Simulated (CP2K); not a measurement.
# C7H8 (SMILES Cc1ccccc1): a chain of runs

Wanted: a geometry optimisation (AM1), then a short trajectory (AM1) of C7H8. 

The calculation is run with CP2K 2026.2.

6 further runs of the same task are left out: 6 set aside as unsound or not needed.

**Measured values to compare with.**

NIST CCCBDB quotes, for the gas: dipole moment 0.33 D.

Active Thermochemical Tables quotes, for the gas at 298.15 K: heat of formation 12 kcal/mol.

The runs below are set against these values where they give the same quantity.

## Step 1: The molecule

The species is C7H8 (15 atoms), meant as a singlet with charge 0. As SMILES, `Cc1ccccc1`. Geometry: relaxed at GFN2-xTB. The run starts from this shape.

Bond lengths: C1–C2 1.499 Å, C2–C3 1.389 Å, C3–C4 1.384 Å, C4–C5 1.384 Å, C5–C6 1.384 Å, C2–C7 1.389 Å, C6–C7 1.383 Å, C1–H8 1.088 Å, C1–H9 1.091 Å, C1–H10 1.088 Å, C3–H11 1.081 Å, C4–H12 1.081 Å, C5–H13 1.080 Å, C6–H14 1.081 Å, C7–H15 1.081 Å. Some angles: C1–C2–C3 120.7°, C1–C2–C7 120.6°, C3–C2–C7 118.6°, C2–C3–C4 120.7°, C3–C4–C5 120.2°, C4–C5–C6 119.6°, C5–C6–C7 120.1°, C2–C7–C6 120.8°, C2–C1–H8 111.0°, C2–C1–H9 110.0°.

## Step 2: A structure relaxation at AM1 (run 1)

Input file molecule.inp:

```
&GLOBAL
  PROJECT_NAME molecule
  RUN_TYPE GEO_OPT
  PRINT_LEVEL LOW
&END GLOBAL

! ionic moves
&MOTION
  &GEO_OPT
    OPTIMIZER BFGS
    MAX_ITER 100
    MAX_FORCE 4.5E-04
    RMS_FORCE 3.0E-04
  &END GEO_OPT
  &PRINT
    &TRAJECTORY
      &EACH
        GEO_OPT 1
      &END EACH
    &END TRAJECTORY
    &FORCES ON
      &EACH
        GEO_OPT 1
      &END EACH
    &END FORCES
    &RESTART OFF
    &END RESTART
    &RESTART_HISTORY OFF
    &END RESTART_HISTORY
  &END PRINT
&END MOTION

&FORCE_EVAL
  METHOD QUICKSTEP
  &DFT
    ! Quickstep
    &QS
      METHOD AM1
      EPS_DEFAULT 1.0E-10
      &SE
        &COULOMB
          CUTOFF [angstrom] 50
          RC_RANGE [angstrom] 0
        &END COULOMB
        &EXCHANGE
          CUTOFF [angstrom] 50
          RC_RANGE [angstrom] 0
        &END EXCHANGE
      &END SE
    &END QS
    &POISSON
      PERIODIC NONE
      POISSON_SOLVER ANALYTIC
    &END POISSON
    ! self-consistent field
    &SCF
      SCF_GUESS ATOMIC
      EPS_SCF 1.0E-07
      MAX_SCF 100
      ADDED_MOS 2
      &DIAGONALIZATION
        ALGORITHM STANDARD
      &END DIAGONALIZATION
      &MIXING
        METHOD DIRECT_P_MIXING
        ALPHA 0.4
      &END MIXING
    &END SCF
    &PRINT
      &MOMENTS
        PERIODIC F
        REFERENCE COM
        MAX_MOMENT 1
      &END MOMENTS
      &MULLIKEN OFF
      &END MULLIKEN
      &HIRSHFELD OFF
      &END HIRSHFELD
    &END PRINT
  &END DFT
  &SUBSYS
    ! box in angstrom
    &CELL
      ABC 14.9 15.9 17.8
      PERIODIC NONE
    &END CELL
    &COORD
      C     -0.461040    -0.226830     2.152790
      C     -0.159570    -0.080640     0.691680
      C      0.615300    -1.024180     0.029070
      C      0.911340    -0.878660    -1.314530
      C      0.435530     0.215080    -2.016860
      C     -0.337070     1.161790    -1.366340
      C     -0.631520     1.013450    -0.022770
      H     -0.474090    -1.274730     2.444360
      H      0.304970     0.277550     2.743250
      H     -1.421990     0.220330     2.397520
      H      0.988660    -1.881550     0.571650
      H      1.513360    -1.623200    -1.815620
      H      0.665640     0.328480    -3.065960
      H     -0.712690     2.018110    -1.907900
      H     -1.236840     1.755010     0.479670
    &END COORD
    &TOPOLOGY
      &CENTER_COORDINATES
      &END CENTER_COORDINATES
    &END TOPOLOGY
  &END SUBSYS
&END FORCE_EVAL
```

The run is started by

```sh
$ OMP_NUM_THREADS=1 cp2k.psmp molecule.inp > molecule.out
```

The log of the run:

```text
CP2K| version string:                                       CP2K version 2026.2
[...]
 GLOBAL| Method name                                                        CP2K
[...]
 GLOBAL| Run type                                                        GEO_OPT
[...]
                             - Atoms:                                         15
[...]
                             - Spherical basis functions:                     36
[...]
 Number of electrons:                                                         36
[...]
     1 P_Mix/Diag. 0.40E+00    0.0     0.81996518       -25.2459395425 -2.52E+01
[...]
  *** SCF run converged in    17 steps ***
[...]
 ENERGY| Total FORCE_EVAL ( QS ) energy [hartree]            -36.973117711278533
[...]
 OPT| Step number                                                              0
[...]
 OPT| Total energy [hartree]                                      -36.9731177113
[...]
 OPT| Step number                                                              5
[...]
 OPT| Total energy [hartree]                                      -36.9774716030
[...]
 OPT| Step number                                                              6
[...]
 OPT| Total energy [hartree]                                      -36.9774745597
[...]
 ***                    GEOMETRY OPTIMIZATION COMPLETED                      ***
[...]
    11 DIIS/Diag.  0.56E-07    0.0     0.00000005       -36.9774745597 -9.24E-14
  *** SCF run converged in    11 steps ***
  Core-core repulsion energy [eV]:                           3267.10001522486345
  Core Hamiltonian energy [eV]:                             -1535.32800269502127
  Two-electron integral energy [eV]:                        -5475.96053364113322
  Electronic energy [eV]:                                   -4273.30826951558811
  Total energy [eV]:                                        -1006.20825429072443
  Atomic reference energy [eV]:                              1006.83026334494707
  Heat of formation [kcal/mol]:                                14.34387068323885
[...]
 SE_DIPOLE| Moment [Debye]          0.02098602       0.00430620      -0.26468922
 SE_DIPOLE| Derivative [a.u.]       0.00000000       0.00000000       0.00000000
 ENERGY| Total FORCE_EVAL ( QS ) energy [hartree]            -36.977474559725088
[...]
```

It took 0.75 s on 1 thread of Arm Neoverse N1, shared host; peak memory 0.14 GiB.

Steps, from the record of the run:

| step | energy from the first frame kept (eV) | largest force (eV/Å) |
| --- | --- | --- |
| 1 | 0.0000 | 0.6104 |
| 2 | -0.0063 | 0.1153 |
| 3 | -0.0062 | 0.1174 |
| 4 | -0.0068 | 0.0385 |
| 5 | -0.0068 | 0.0409 |
| 6 | -0.0069 | 0.0048 |
| 7 | -0.0069 | 0.0048 |

After the run. Bond lengths: C1–C2 1.481 Å, C2–C3 1.400 Å, C3–C4 1.394 Å, C4–C5 1.395 Å, C5–C6 1.395 Å, C2–C7 1.400 Å, C6–C7 1.394 Å, C1–H8 1.118 Å, C1–H9 1.120 Å, C1–H10 1.118 Å, C3–H11 1.100 Å, C4–H12 1.100 Å, C5–H13 1.099 Å, C6–H14 1.100 Å, C7–H15 1.100 Å. Some angles: C1–C2–C3 120.4°, C1–C2–C7 120.3°, C3–C2–C7 119.2°, C2–C3–C4 120.3°, C3–C4–C5 120.1°, C4–C5–C6 119.8°, C5–C6–C7 120.1°, C2–C7–C6 120.3°, C2–C1–H8 111.1°, C2–C1–H9 109.9°.

## Step 3: Molecular dynamics at AM1 (NVE dynamics) (run 2)

Input file run.inp:

```
&force_eval
 method QS
 &dft
  &qs
   method AM1
   eps_default 1.0E-10
   &se
    &coulomb
     cutoff [angstrom] 50
     rc_range [angstrom] 0
    &end coulomb
    &exchange
     cutoff [angstrom] 50
     rc_range [angstrom] 0
    &end exchange
   &end se
  &end qs
  &poisson
   periodic NONE
   poisson_solver ANALYTIC
  &end poisson
  &scf
   scf_guess ATOMIC
   eps_scf 1.0E-07
   max_scf 100
   added_mos 2
   &diagonalization
    algorithm STANDARD
   &end diagonalization
   &mixing
    method DIRECT_P_MIXING
    alpha 0.4
   &end mixing
  &end scf
  &print
   &moments
    periodic F
    reference COM
    max_moment 1
   &end moments
   &mulliken OFF
   &end mulliken
   &hirshfeld OFF
   &end hirshfeld
  &end print
 &end dft
 &subsys
  &cell
   abc 15 15.9 17.8
   periodic NONE
  &end cell
  &coord
   C      6.946567     7.656626    11.204655
   C      7.246003     7.802255     9.761619
   C      8.024984     6.845783     9.099487
   C      8.320690     6.993545     7.745537
   C      7.840720     8.097013     7.040325
   C      7.061660     9.052075     7.693341
   C      6.764651     8.905924     9.047092
   H      6.927718     6.579954    11.504375
   H      7.732791     8.174206    11.810708
   H      5.956844     8.111085    11.456562
   H      8.404168     5.973703     9.652421
   H      8.933964     6.237912     7.233185
   H      8.074726     8.213067     5.972365
   H      6.680593     9.922678     7.139788
   H      6.148637     9.659985     9.558893
  &end coord
  &topology
   &center_coordinates
   &end center_coordinates
  &end topology
 &end subsys
&end force_eval

&motion
 &md
  ensemble NVE
  steps 80
  timestep 1
  temperature 500
 &end md
 &print
  &trajectory
   &each
    md 1
   &end each
  &end trajectory
  &forces ON
   &each
    md 1
   &end each
  &end forces
  &restart OFF
  &end restart
  &restart_history OFF
  &end restart_history
 &end print
&end motion

&global
 project_name run
 run_type MD
 print_level LOW
 seed 274
&end global
```

The run is started by

```sh
$ OMP_NUM_THREADS=1 cp2k.psmp run.inp > run.out
```

The log of the run:

```text
CP2K| version string:                                       CP2K version 2026.2
[...]
 GLOBAL| Method name                                                        CP2K
[...]
 GLOBAL| Run type                                                             MD
[...]
                             - Atoms:                                         15
[...]
                             - Spherical basis functions:                     36
[...]
 Number of electrons:                                                         36
[...]
     1 P_Mix/Diag. 0.40E+00    0.0     0.81949786       -25.3649077038 -2.54E+01
[...]
  *** SCF run converged in    17 steps ***
[...]
 ENERGY| Total FORCE_EVAL ( QS ) energy [hartree]            -36.977474559698344
[...]
 MD| Step number                                                               1
[...]
    13 DIIS/Diag.  0.20E-07    0.0     0.00000006       -36.9609007536 -5.68E-14
  *** SCF run converged in    13 steps ***
  Core-core repulsion energy [eV]:                           3270.72403677179955
  Core Hamiltonian energy [eV]:                             -1534.87188959871787
  Two-electron integral energy [eV]:                        -5483.21881052610661
  Electronic energy [eV]:                                   -4276.48129486177095
  Total energy [eV]:                                        -1005.75725808997151
  Atomic reference energy [eV]:                              1006.83026334494707
  Heat of formation [kcal/mol]:                                24.74409096671407
[...]
 SE_DIPOLE| Moment [Debye]          0.31895852       0.27969624      -0.16631746
 SE_DIPOLE| Derivative [a.u.]      -0.00018960      -0.00018753       0.00011553
 ENERGY| Total FORCE_EVAL ( QS ) energy [hartree]            -36.960900753588433
[...]
 MD| Temperature [K]                             242.367274           262.123171
[...]
```

Run time: 4.5 s. Hardware: 1 thread of Arm Neoverse N1, shared host; peak memory 0.14 GiB.

Steps, from the record of the run:

| step | potential energy change (eV) | largest force (eV/Å) | temperature (K) |
| --- | --- | --- | --- |
| 0 | 0.0000 | 0.0048 | 500 |
| 4 | 0.3639 | 2.4801 | 291 |
| 8 | 0.6773 | 4.5477 | 112 |
| 12 | 0.4746 | 1.9371 | 225 |
| 16 | 0.2695 | 1.6125 | 342 |
| 20 | 0.3557 | 2.5590 | 297 |
| 24 | 0.4802 | 4.6120 | 228 |
| 28 | 0.4209 | 1.8566 | 257 |
| 32 | 0.3490 | 2.2050 | 297 |
| 36 | 0.4135 | 2.3097 | 262 |
| 40 | 0.5259 | 4.3600 | 197 |
| 44 | 0.3762 | 2.1947 | 283 |
| 48 | 0.2847 | 1.8140 | 336 |
| 52 | 0.4956 | 2.8465 | 215 |
| 56 | 0.4941 | 4.2656 | 216 |
| 60 | 0.3840 | 2.5505 | 280 |
| 64 | 0.3554 | 2.6714 | 297 |
| 68 | 0.4288 | 2.5824 | 254 |
| 72 | 0.4036 | 3.6502 | 265 |
| 76 | 0.3761 | 1.5026 | 280 |
| 80 | 0.4510 | 3.1164 | 242 |

## Step 4: Results

| quantity | value |
| --- | --- |
| run 1, AM1: total energy at the end | -36.97747 Eh |
| run 1, AM1: dipole moment | 0.27 D |
| run 1, AM1: heat of formation | 14.3 kcal/mol |
| run 2, AM1: potential energy of the last frame | -36.96090 Eh |

The optimisation (run 1, AM1) took 6 steps. At AM1: The measured dipole moment is 0.33 D (NIST CCCBDB); the computed value is 0.06 D (20 %) too low. At AM1: The measured heat of formation at 298 K is 12.0 kcal/mol (Active Thermochemical Tables); the method is off by +2.3 kcal/mol. The run spans only 80 fs, so it is not equilibrated: the temperature averages 260 K over its second half, against 500 K at the start, as kinetic energy flows into the vibrations of a start near a minimum.
